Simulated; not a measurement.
# Ga2H3F: single points with varied inputs

Aim: run Ga2H3F under a spread of inputs, and see what each costs and gives.

Program: an electronic-structure code, Gaussian basis. Level of theory: the settings change from run to run. These are calculated values, not measurements.

**1. The molecule**

The geometry comes from an earlier relaxation with PBE0-D4 in a triple-zeta def2 set; it is a stationary point.

6 atoms, charge 0, spin multiplicity 1.

Atoms are counted from 1 here; the program's logs count them from 0.

Bond lengths: F1–Ga2 1.773 Å, Ga2–Ga3 2.469 Å, Ga2–H4 1.572 Å, Ga3–H5 1.572 Å, Ga3–H6 1.572 Å. Angles: F1–Ga2–Ga3 111.3°, F1–Ga2–H4 111.3°, Ga3–Ga2–H4 137.5°, Ga2–Ga3–H5 120.9°, Ga2–Ga3–H6 120.9°, H5–Ga3–H6 118.2°.

**2. r2SCAN/cc-pVTZ**

Options: relativity set to none, high accuracy, the search for lower states set to full.

in.yaml reads:

```yaml
crystal:
  periodic: [false, false, false]
  atoms:
    - {symbol: F, position_ang: [-0.551694, -2.287764, 0.558092]}
    - {symbol: Ga, position_ang: [-0.778021, -0.828295, -0.423460]}
    - {symbol: Ga, position_ang: [0.754594, 0.972917, 0.283810]}
    - {symbol: H, position_ang: [-1.899652, -1.036836, -1.504713]}
    - {symbol: H, position_ang: [2.184556, 1.113387, -0.354158]}
    - {symbol: H, position_ang: [0.332318, 2.002591, 1.394229]}
basis:
  gaussian: {orbitals: cc-pVTZ}
hamiltonian: {xc: {name: r2SCAN}, pseudopotentials: {relativity: none}}
accuracy: high
scf: {lower_state_search: full}
```

The run is started by

```
dft run in.yaml --threads 2 --pin off --events-out ev --progress --plain --max-ram 4352MiB
```

What it wrote:

```text
Functional definition: r2SCAN
  name "r2SCAN"
  cite "Furness, Kaplan, Ning, Perdew & Sun, J. Phys. Chem. Lett. 11, 8208 (2020) doi:10.1021/acs.jpclett.0c02405"
  cite "Furness, Kaplan, Ning, Perdew & Sun, J. Phys. Chem. Lett. 11, 9248 (2020) doi:10.1021/acs.jpclett.0c03077"
  parent r2scan
  parameter k0 = 0.174
  parameter k1 = 0.065
  parameter a1 = 4.9479
  exchange = r2scan_x(k0 = k0, k1 = k1, a1 = a1)
  correlation = r2scan_c
2586 factors; integrals over basis functions are off by at most 8.8e-9 eV
mean field evaluation 1: about -107520.0741 eV, gradient 5.0e1 eV
mean field evaluation 2: about -107520.0507 eV, gradient 5.0e1 eV
mean field evaluation 4: about -107522.9699 eV, gradient 2.0e1 eV
mean field evaluation 8: about -107523.7106 eV, gradient 4.4e-1 eV
mean field evaluation 16: about -107523.7088 eV, gradient 4.8e-5 eV
mean field evaluation 32: about -107523.6624 eV, gradient 2.2e0 eV
mean field -107523.70878183 eV, -3951.4234155448 hartree, gradient 1.3e-8 eV, S^2 0.000000; 1 other end points of the search recorded, 0 dependent functions left out
reference -107523.70878292 eV, -3951.4234155848 hartree; 37, 37 occupied and 121, 121 virtual orbitals, 2586 factors
Total energy: -107523.70878292 eV, -3951.4234155848 hartree
```

Run time: 18 s. Hardware: 2 threads of Arm Neoverse V1, shared host; peak memory 0.58 GiB.

**3. B2GP-PLYP/cc-pVTZ-DK**

Set apart from the defaults: atoms shaken by 0.08 Å.

in.yaml reads:

```yaml
crystal:
  periodic: [false, false, false]
  atoms:
    - {symbol: F, position_ang: [-0.507775, -2.186240, 0.655263]}
    - {symbol: Ga, position_ang: [-0.821955, -0.913472, -0.368488]}
    - {symbol: Ga, position_ang: [0.766152, 1.107880, 0.293200]}
    - {symbol: H, position_ang: [-1.821972, -0.993453, -1.371291]}
    - {symbol: H, position_ang: [2.129019, 1.172923, -0.404160]}
    - {symbol: H, position_ang: [0.207386, 2.137702, 1.389350]}
basis:
  gaussian: {orbitals: cc-pVTZ-DK}
hamiltonian: {xc: {name: B2GP-PLYP}}
output: {forces: true}
```

Launched as before.

What it wrote (excerpt; [...] marks lines left out):

```text
Functional definition: B2GP-PLYP
  name "B2GP-PLYP"
  cite "Karton, Tarnopolsky, Lamère, Schatz & Martin, J. Phys. Chem. A 112, 12868 (2008) doi:10.1021/jp801805p"
  cite "Becke, Phys. Rev. A 38, 3098 (1988) doi:10.1103/PhysRevA.38.3098"
  cite "Lee, Yang & Parr, Phys. Rev. B 37, 785 (1988) doi:10.1103/PhysRevB.37.785"
[...]
983 factors; integrals over basis functions are off by at most 1.0e-3 eV
[...]
mean field -108521.78514167 eV, -3988.1020452485 hartree, gradient 7.2e-7 eV, S^2 0.000000; 0 other end points of the search recorded, 0 dependent functions left out
19 core orbitals not correlated: weight in the atoms' cores, before any rotation towards them, 1.000 or more for the frozen orbitals, at most 0.000 for the correlated occupied ones
reference -108521.78527290 eV, -3988.1020500710 hartree; 18, 18 occupied and 121, 121 virtual orbitals, 983 factors
second order -18.30289070 eV of doubles, -0.00000000 eV of singles
[...]
Total energy: -108528.37431355 eV, -3988.3441928488 hartree
Relativity: scalar
Atom 0 at    -0.507775    -2.186240     0.655263 Å, force     0.420169    -2.670194     1.862293 eV/Å
Atom 1 at    -0.821955    -0.913472    -0.368488 Å, force     2.122206     3.923874     0.255085 eV/Å
Atom 2 at     0.766152     1.107880     0.293200 Å, force    -1.411989    -0.718300     0.166032 eV/Å
Atom 3 at    -1.821972    -0.993453    -1.371291 Å, force    -1.924284    -0.452108    -1.812737 eV/Å
Atom 4 at     2.129019     1.172923    -0.404160 Å, force     0.345396     0.243205     0.012774 eV/Å
Atom 5 at     0.207386     2.137702     1.389350 Å, force     0.448502    -0.326477    -0.483445 eV/Å
Dipole moment:    -0.056284     0.254868    -0.247201 e Å
```

Wall time 13 s (2 threads of Arm Neoverse V1, shared host); peak memory 0.53 GiB.

Largest force 4.468 eV/Å, dipole 1.73 D.

**4. PBE0/cc-pVTZ-DK**

Set apart from the defaults: a point charge of -1.00 e beside it, D4 dispersion, high accuracy.

in.yaml reads:

```yaml
crystal:
  periodic: [false, false, false]
  atoms:
    - {symbol: F, position_ang: [-0.551694, -2.287764, 0.558092]}
    - {symbol: Ga, position_ang: [-0.778021, -0.828295, -0.423460]}
    - {symbol: Ga, position_ang: [0.754594, 0.972917, 0.283810]}
    - {symbol: H, position_ang: [-1.899652, -1.036836, -1.504713]}
    - {symbol: H, position_ang: [2.184556, 1.113387, -0.354158]}
    - {symbol: H, position_ang: [0.332318, 2.002591, 1.394229]}
basis:
  gaussian: {orbitals: cc-pVTZ-DK, point_charges: [{charge: -1.00, position_ang: [6.099, -0.348, 0.987]}]}
hamiltonian: {xc: {name: PBE0}, dispersion: d4}
accuracy: high
```

The command is unchanged.

What it wrote:

```text
Functional definition: PBE0
  name "PBE0"
  cite "Adamo & Barone, J. Chem. Phys. 110, 6158 (1999) doi:10.1063/1.478522"
  cite "Perdew, Burke & Ernzerhof, Phys. Rev. Lett. 77, 3865 (1996) doi:10.1103/PhysRevLett.77.3865"
  parent pbe
  parameter a = 0.25
  parameter kappa = 0.804
  parameter beta = 0.06672455060314922
  exchange = (1 - a)*pbe_x(kappa = kappa, mu = beta*pi^2/3) + a*exact_x
  correlation = pbe_c(beta = beta)
2569 factors; integrals over basis functions are off by at most 1.3e-8 eV
mean field evaluation 1: about -108541.7530 eV, gradient 4.6e1 eV
mean field evaluation 2: about -108529.9917 eV, gradient 9.9e1 eV
mean field evaluation 4: about -108544.8067 eV, gradient 4.1e0 eV
mean field evaluation 8: about -108544.8540 eV, gradient 1.8e-1 eV
mean field evaluation 16: about -108544.8541 eV, gradient 1.7e-5 eV
mean field -108544.85406090 eV, -3988.9498123934 hartree, gradient 1.6e-8 eV, S^2 0.000000; 0 other end points of the search recorded, 0 dependent functions left out
reference -108544.85406418 eV, -3988.9498125140 hartree; 37, 37 occupied and 121, 121 virtual orbitals, 2569 factors
Total energy: -108544.94365910 eV, -3988.9531050665 hartree
Relativity: scalar
```

It took 12 s on 2 threads of Arm Neoverse V1, shared host; peak memory 0.7 GiB.

**5. wPBEh/def2-mTZVP**

Edit in.yaml of step 4 so:

```diff
@@ -10,4 +10,4 @@
 basis:
-  gaussian: {orbitals: cc-pVTZ-DK, point_charges: [{charge: -1.00, position_ang: [6.099, -0.348, 0.987]}]}
-hamiltonian: {xc: {name: PBE0}, dispersion: d4}
-accuracy: high
+  gaussian: {orbitals: def2-mTZVP}
+hamiltonian: {xc: {name: wPBEh}}
+output: {forces: true}
```

The command is unchanged.

What it wrote (excerpt; [...] marks lines left out):

```text
Functional definition: wPBEh
  name "wPBEh"
  cite "Heyd, Scuseria & Ernzerhof, J. Chem. Phys. 118, 8207 (2003) doi:10.1063/1.1564060"
  cite "Krukau, Vydrov, Izmaylov & Scuseria, J. Chem. Phys. 125, 224106 (2006) doi:10.1063/1.2404663"
  cite "Heyd & Scuseria, J. Chem. Phys. 120, 7274 (2004) doi:10.1063/1.1668634"
  cite "Ernzerhof & Perdew, J. Chem. Phys. 109, 3313 (1998) doi:10.1063/1.476928"
  cite "Perdew, Burke & Ernzerhof, Phys. Rev. Lett. 77, 3865 (1996) doi:10.1103/PhysRevLett.77.3865"
  parent pbe
[...]
915 factors; integrals over basis functions are off by at most 7.6e-4 eV
89 factors; integrals over basis functions are off by at most 3.4e-7 eV
[...]
mean field -107507.17678304 eV, -3950.8158757950 hartree, gradient 1.5e-5 eV, S^2 0.000000; 0 other end points of the search recorded, 0 dependent functions left out
[...]
reference -107507.17682545 eV, -3950.8158773536 hartree; 37, 37 occupied and 63, 63 virtual orbitals, 915 factors
Total energy: -107507.17682545 eV, -3950.8158773536 hartree
Atom 0 at    -0.551694    -2.287764     0.558092 Å, force     0.017246    -0.115603     0.076935 eV/Å
Atom 1 at    -0.778021    -0.828295    -0.423460 Å, force     0.015204     0.114943    -0.041980 eV/Å
Atom 2 at     0.754594     0.972917     0.283810 Å, force    -0.030352    -0.036167    -0.013617 eV/Å
Atom 3 at    -1.899652    -1.036836    -1.504713 Å, force    -0.038716    -0.007025    -0.037619 eV/Å
Atom 4 at     2.184556     1.113387    -0.354158 Å, force     0.043488     0.009854    -0.015637 eV/Å
Atom 5 at     0.332318     2.002591     1.394229 Å, force    -0.006870     0.033997     0.031917 eV/Å
Dipole moment:     0.011624     0.476357    -0.229956 e Å
```

Run time: 2.8 s. Hardware: 2 threads of Arm Neoverse V1, shared host; peak memory 0.35 GiB.

Largest force 0.140 eV/Å, dipole 2.54 D.

**6. rPW86-PBE/6-31G***

This run has charge -1, multiplicity 2, a point charge of 2.00 e beside it, D3(BJ) with three-body dispersion.

Edit in.yaml of step 5 so:

```diff
@@ -10,4 +10,6 @@
 basis:
-  gaussian: {orbitals: def2-mTZVP}
-hamiltonian: {xc: {name: wPBEh}}
+  gaussian: {orbitals: "6-31G*", point_charges: [{charge: 2.00, position_ang: [5.744, 0.069, -0.356]}]}
+total_charge: -1
+magnetization: {spin_polarized: true, initial_magnetization: 1}
+hamiltonian: {xc: {name: rPW86-PBE}, dispersion: d3bjatm}
 output: {forces: true}
```

Same command.

What it wrote (excerpt; [...] marks lines left out):

```text
Functional definition: rPW86-PBE
  name "rPW86-PBE"
  cite "Murray, Lee & Langreth, J. Chem. Theory Comput. 5, 2754 (2009) doi:10.1021/ct900365q"
  cite "Perdew, Burke & Ernzerhof, Phys. Rev. Lett. 77, 3865 (1996) doi:10.1103/PhysRevLett.77.3865"
  parent pbe
[...]
1048 factors; their error is unknown
[...]
mean field -107561.95192072 eV, -3952.8288249767 hartree, gradient 2.7e-5 eV, S^2 0.751799; 1 other end points of the search recorded, 0 dependent functions left out
[...]
reference -107561.95205176 eV, -3952.8288297926 hartree; 38, 37 occupied and 53, 54 virtual orbitals, 1048 factors
Total energy: -107562.03025865 eV, -3952.8317038429 hartree
Atom 0 at    -0.551694    -2.287764     0.558092 Å, force    -0.089692    -0.942254     0.319039 eV/Å
Atom 1 at    -0.778021    -0.828295    -0.423460 Å, force     0.598853     0.950246     0.032861 eV/Å
Atom 2 at     0.754594     0.972917     0.283810 Å, force    -0.130508    -0.440605     0.129778 eV/Å
Atom 3 at    -1.899652    -1.036836    -1.504713 Å, force    -0.336104    -0.156144    -0.254316 eV/Å
Atom 4 at     2.184556     1.113387    -0.354158 Å, force     1.183865     0.215358    -0.607864 eV/Å
Atom 5 at     0.332318     2.002591     1.394229 Å, force     0.149142     0.167673     0.146672 eV/Å
Dipole moment:    -1.314817    -0.453833    -0.434003 e Å
```

It took 7 s on 2 threads of Arm Neoverse V1, shared host; peak memory 0.35 GiB.

Largest force 1.348 eV/Å, ⟨S²⟩ 0.752.

**7. revPBE0/6-31G**

Set apart from the defaults: multiplicity 3.

Edit in.yaml of step 6 so:

```diff
@@ -10,6 +10,5 @@
 basis:
-  gaussian: {orbitals: "6-31G*", point_charges: [{charge: 2.00, position_ang: [5.744, 0.069, -0.356]}]}
-total_charge: -1
-magnetization: {spin_polarized: true, initial_magnetization: 1}
-hamiltonian: {xc: {name: rPW86-PBE}, dispersion: d3bjatm}
+  gaussian: {orbitals: 6-31G}
+magnetization: {spin_polarized: true, initial_magnetization: 2}
+hamiltonian: {xc: {name: revPBE0}}
 output: {forces: true}
```

The command is unchanged.

What it wrote (excerpt; [...] marks lines left out):

```text
Functional definition: revPBE0
  name "revPBE0"
  cite "Zhang & Yang, Phys. Rev. Lett. 80, 890 (1998) doi:10.1103/PhysRevLett.80.890"
  cite "Adamo & Barone, J. Chem. Phys. 110, 6158 (1999) doi:10.1063/1.478522"
  cite "Perdew, Burke & Ernzerhof, Phys. Rev. Lett. 77, 3865 (1996) doi:10.1103/PhysRevLett.77.3865"
[...]
677 factors; integrals over basis functions are off by at most 6.5e-4 eV
[...]
mean field -107491.03589886 eV, -3950.2227092420 hartree, gradient 1.1e-5 eV, S^2 2.004586; 5 other end points of the search recorded, 0 dependent functions left out
[...]
reference -107491.03595768 eV, -3950.2227114036 hartree; 38, 36 occupied and 35, 37 virtual orbitals, 677 factors
Total energy: -107491.03595768 eV, -3950.2227114036 hartree
Atom 0 at    -0.551694    -2.287764     0.558092 Å, force    -0.000876    -0.027185     0.011760 eV/Å
Atom 1 at    -0.778021    -0.828295    -0.423460 Å, force    -0.117599    -0.541375     0.151523 eV/Å
Atom 2 at     0.754594     0.972917     0.283810 Å, force     1.042749     1.307187     0.439793 eV/Å
Atom 3 at    -1.899652    -1.036836    -1.504713 Å, force     0.004803     0.263217    -0.128325 eV/Å
Atom 4 at     2.184556     1.113387    -0.354158 Å, force    -0.236465    -0.610613    -0.452091 eV/Å
Atom 5 at     0.332318     2.002591     1.394229 Å, force    -0.692612    -0.391231    -0.022660 eV/Å
Dipole moment:    -0.417529    -0.002111    -0.441136 e Å
```

It took 5 s on 2 threads of Arm Neoverse V1, shared host; peak memory 0.35 GiB.

Largest force 1.729 eV/Å, dipole 2.92 D, ⟨S²⟩ 2.005.

**8. wB97M-V/ANO-RCC-VTZP**

Set apart from the defaults: charge +1, multiplicity 2, a grid of angular degree 47, high accuracy.

Edit in.yaml of step 7 so:

```diff
@@ -10,5 +10,6 @@
 basis:
-  gaussian: {orbitals: 6-31G}
-magnetization: {spin_polarized: true, initial_magnetization: 2}
-hamiltonian: {xc: {name: revPBE0}}
-output: {forces: true}
+  gaussian: {orbitals: ANO-RCC-VTZP, final_grid: {core_spheres: 20, valence_spheres: 16, degree: 47}}
+total_charge: 1
+magnetization: {spin_polarized: true, initial_magnetization: 1}
+hamiltonian: {xc: {name: wB97M-V}}
+accuracy: high
```

The command is unchanged.

What it wrote (excerpt; [...] marks lines left out):

```text
Functional definition: wB97M-V
  name "wB97M-V"
  cite "Mardirossian & Head-Gordon, J. Chem. Phys. 144, 214110 (2016) doi:10.1063/1.4952647"
  cite "Becke, J. Chem. Phys. 107, 8554 (1997) doi:10.1063/1.475007"
  cite "Vydrov & Van Voorhis, J. Chem. Phys. 133, 244103 (2010) doi:10.1063/1.3521275"
  # Of w^i u^j: cxij and so on, Table III.
[...]
  gx(w, u) = 1 - cx + cx01*u + cx10*w
  gss(w, u) = css00 + css04*u^4 + css10*w + css20*w^2 + css43*w^4*u^3
  gos(w, u) = cos00 + cos10*w + (cos20 + cos21*u)*w^2 + (cos60 + cos61*u)*w^6
[...]
      + integral(e_c_pw_mod_opposite_spin*gos(b97_w_opposite, b97_u_opposite)) + vv10(b, c)
2875 factors; integrals over basis functions are off by at most 4.0e-9 eV
514 factors; integrals over basis functions are off by at most 1.5e-9 eV
[...]
mean field -108542.44452616 eV, -3988.8612636251 hartree, gradient 7.9e-8 eV, S^2 0.759802; 0 other end points of the search recorded, 0 dependent functions left out
reference -108542.44453511 eV, -3988.8612639539 hartree; 37, 36 occupied and 121, 122 virtual orbitals, 2875 factors
Total energy: -108542.44453511 eV, -3988.8612639539 hartree
Relativity: scalar
```

Run time: 2.6 min. Hardware: 2 threads of Arm Neoverse V1, shared host; peak memory 1.4 GiB.

⟨S²⟩ 0.760.

**9. LC-wPBE/6-31G***

Options: multiplicity 3, finite nuclei.

Edit in.yaml of step 8 so:

```diff
@@ -10,6 +10,5 @@
 basis:
-  gaussian: {orbitals: ANO-RCC-VTZP, final_grid: {core_spheres: 20, valence_spheres: 16, degree: 47}}
-total_charge: 1
-magnetization: {spin_polarized: true, initial_magnetization: 1}
-hamiltonian: {xc: {name: wB97M-V}}
-accuracy: high
+  gaussian: {orbitals: "6-31G*", nuclear_model: gaussian}
+magnetization: {spin_polarized: true, initial_magnetization: 2}
+hamiltonian: {xc: {name: LC-wPBE}}
+output: {forces: true}
```

Same command.

What it wrote (excerpt; [...] marks lines left out):

```text
Functional definition: LC-wPBE
  name "LC-wPBE"
  cite "Vydrov & Scuseria, J. Chem. Phys. 125, 234109 (2006) doi:10.1063/1.2409292"
  cite "Heyd & Scuseria, J. Chem. Phys. 120, 7274 (2004) doi:10.1063/1.1668634"
  cite "Ernzerhof & Perdew, J. Chem. Phys. 109, 3313 (1998) doi:10.1063/1.476928"
  cite "Perdew, Burke & Ernzerhof, Phys. Rev. Lett. 77, 3865 (1996) doi:10.1103/PhysRevLett.77.3865"
  parent pbe
[...]
1048 factors; their error is unknown
300 factors; integrals over basis functions are off by at most 1.0e-5 eV
[...]
mean field -107488.48067294 eV, -3950.1288064215 hartree, gradient 4.7e-5 eV, S^2 2.009695; 2 other end points of the search recorded, 0 dependent functions left out
[...]
reference -107488.48067295 eV, -3950.1288064219 hartree; 38, 36 occupied and 53, 55 virtual orbitals, 1048 factors
Total energy: -107488.48067295 eV, -3950.1288064219 hartree
Atom 0 at    -0.551694    -2.287764     0.558092 Å, force    -0.100407     0.747859    -0.487147 eV/Å
Atom 1 at    -0.778021    -0.828295    -0.423460 Å, force    -0.271965    -1.430437     0.439909 eV/Å
Atom 2 at     0.754594     0.972917     0.283810 Å, force     1.290135     1.568522     0.569004 eV/Å
Atom 3 at    -1.899652    -1.036836    -1.504713 Å, force     0.194208     0.314281     0.045934 eV/Å
Atom 4 at     2.184556     1.113387    -0.354158 Å, force    -0.468787    -0.642036    -0.365836 eV/Å
Atom 5 at     0.332318     2.002591     1.394229 Å, force    -0.643183    -0.558189    -0.201863 eV/Å
Dipole moment:    -0.410818    -0.060745    -0.404209 e Å
```

It took 4.5 s on 2 threads of Arm Neoverse V1, shared host; peak memory 0.35 GiB.

Largest force 2.109 eV/Å, dipole 2.78 D, ⟨S²⟩ 2.010.

**10. r2SCAN0/def2-SVP**

Options: D4 dispersion.

Edit in.yaml of step 9 so:

```diff
@@ -10,5 +10,4 @@
 basis:
-  gaussian: {orbitals: "6-31G*", nuclear_model: gaussian}
-magnetization: {spin_polarized: true, initial_magnetization: 2}
-hamiltonian: {xc: {name: LC-wPBE}}
+  gaussian: {orbitals: def2-SVP}
+hamiltonian: {xc: {name: r2SCAN0}, dispersion: d4}
 output: {forces: true}
```

The command is unchanged.

What it wrote (excerpt; [...] marks lines left out):

```text
Functional definition: r2SCAN0
  name "r2SCAN0"
  cite "Bursch, Neugebauer, Ehlert & Grimme, J. Chem. Phys. 156, 134105 (2022) doi:10.1063/5.0086040"
  cite "Furness, Kaplan, Ning, Perdew & Sun, J. Phys. Chem. Lett. 11, 8208 (2020) doi:10.1021/acs.jpclett.0c02405"
  cite "Furness, Kaplan, Ning, Perdew & Sun, J. Phys. Chem. Lett. 11, 9248 (2020) doi:10.1021/acs.jpclett.0c03077"
  parent r2scan
[...]
927 factors; integrals over basis functions are off by at most 7.8e-4 eV
[...]
mean field -107503.35210864 eV, -3950.6753216033 hartree, gradient 3.0e-5 eV, S^2 0.000000; 0 other end points of the search recorded, 0 dependent functions left out
[...]
reference -107503.35211907 eV, -3950.6753219866 hartree; 37, 37 occupied and 56, 56 virtual orbitals, 927 factors
Total energy: -107503.38074424 eV, -3950.6763739421 hartree
Atom 0 at    -0.551694    -2.287764     0.558092 Å, force    -0.055680     0.257294    -0.189849 eV/Å
Atom 1 at    -0.778021    -0.828295    -0.423460 Å, force     0.074653    -0.170564     0.166174 eV/Å
Atom 2 at     0.754594     0.972917     0.283810 Å, force    -0.038329    -0.026217    -0.027115 eV/Å
Atom 3 at    -1.899652    -1.036836    -1.504713 Å, force     0.076141     0.010767     0.074903 eV/Å
Atom 4 at     2.184556     1.113387    -0.354158 Å, force    -0.097809    -0.002301     0.053457 eV/Å
Atom 5 at     0.332318     2.002591     1.394229 Å, force     0.041025    -0.068979    -0.077570 eV/Å
Dipole moment:     0.007635     0.449891    -0.220730 e Å
```

Run time: 3.7 s. Hardware: 2 threads of Arm Neoverse V1, shared host; peak memory 0.35 GiB.

Largest force 0.325 eV/Å, dipole 2.41 D.

**11. All runs side by side**

| level | charge | multiplicity | geometry | functions | energy (eV) | time |
| --- | --- | --- | --- | --- | --- | --- |
| r2SCAN/cc-pVTZ | 0 | 1 | relaxed | 158 | -107523.709 | 18 s |
| B2GP-PLYP/cc-pVTZ-DK | 0 | 1 | shaken | 158 | -108528.374 | 13 s |
| PBE0/cc-pVTZ-DK | 0 | 1 | relaxed, point charge | 158 | -108544.944 | 12 s |
| wPBEh/def2-mTZVP | 0 | 1 | relaxed | 100 | -107507.177 | 2.8 s |
| rPW86-PBE/6-31G* | -1 | 2 | relaxed, point charge | 91 | -107562.030 | 7 s |
| revPBE0/6-31G | 0 | 3 | relaxed | 73 | -107491.036 | 5 s |
| wB97M-V/ANO-RCC-VTZP | 1 | 2 | relaxed | 158 | -108542.445 | 2.6 min |
| LC-wPBE/6-31G* | 0 | 3 | relaxed | 91 | -107488.481 | 4.5 s |
| r2SCAN0/def2-SVP | 0 | 1 | relaxed | 93 | -107503.381 | 3.7 s |

**12. Summary of results**

| quantity | value |
| --- | --- |
| runs | 9 |
| quickest | wPBEh/def2-mTZVP, 2.8 s |
| slowest | wB97M-V/ANO-RCC-VTZP, 2.6 min |
| spread of total energies, same state and geometry | 20.3 eV |
| dipole, same state and geometry | 2.41 to 2.54 D |

**Reading.** wB97M-V/ANO-RCC-VTZP took 57 times as long as wPBEh/def2-mTZVP. The jobs differ in tasks and options as well as level. At the PBE0-D4/def2-TZVP geometry and in the same state, runs without warnings or point charges leave forces up to 0.32 eV/Å (r2SCAN0/def2-SVP), against 4.5 eV/Å where the atoms were moved.
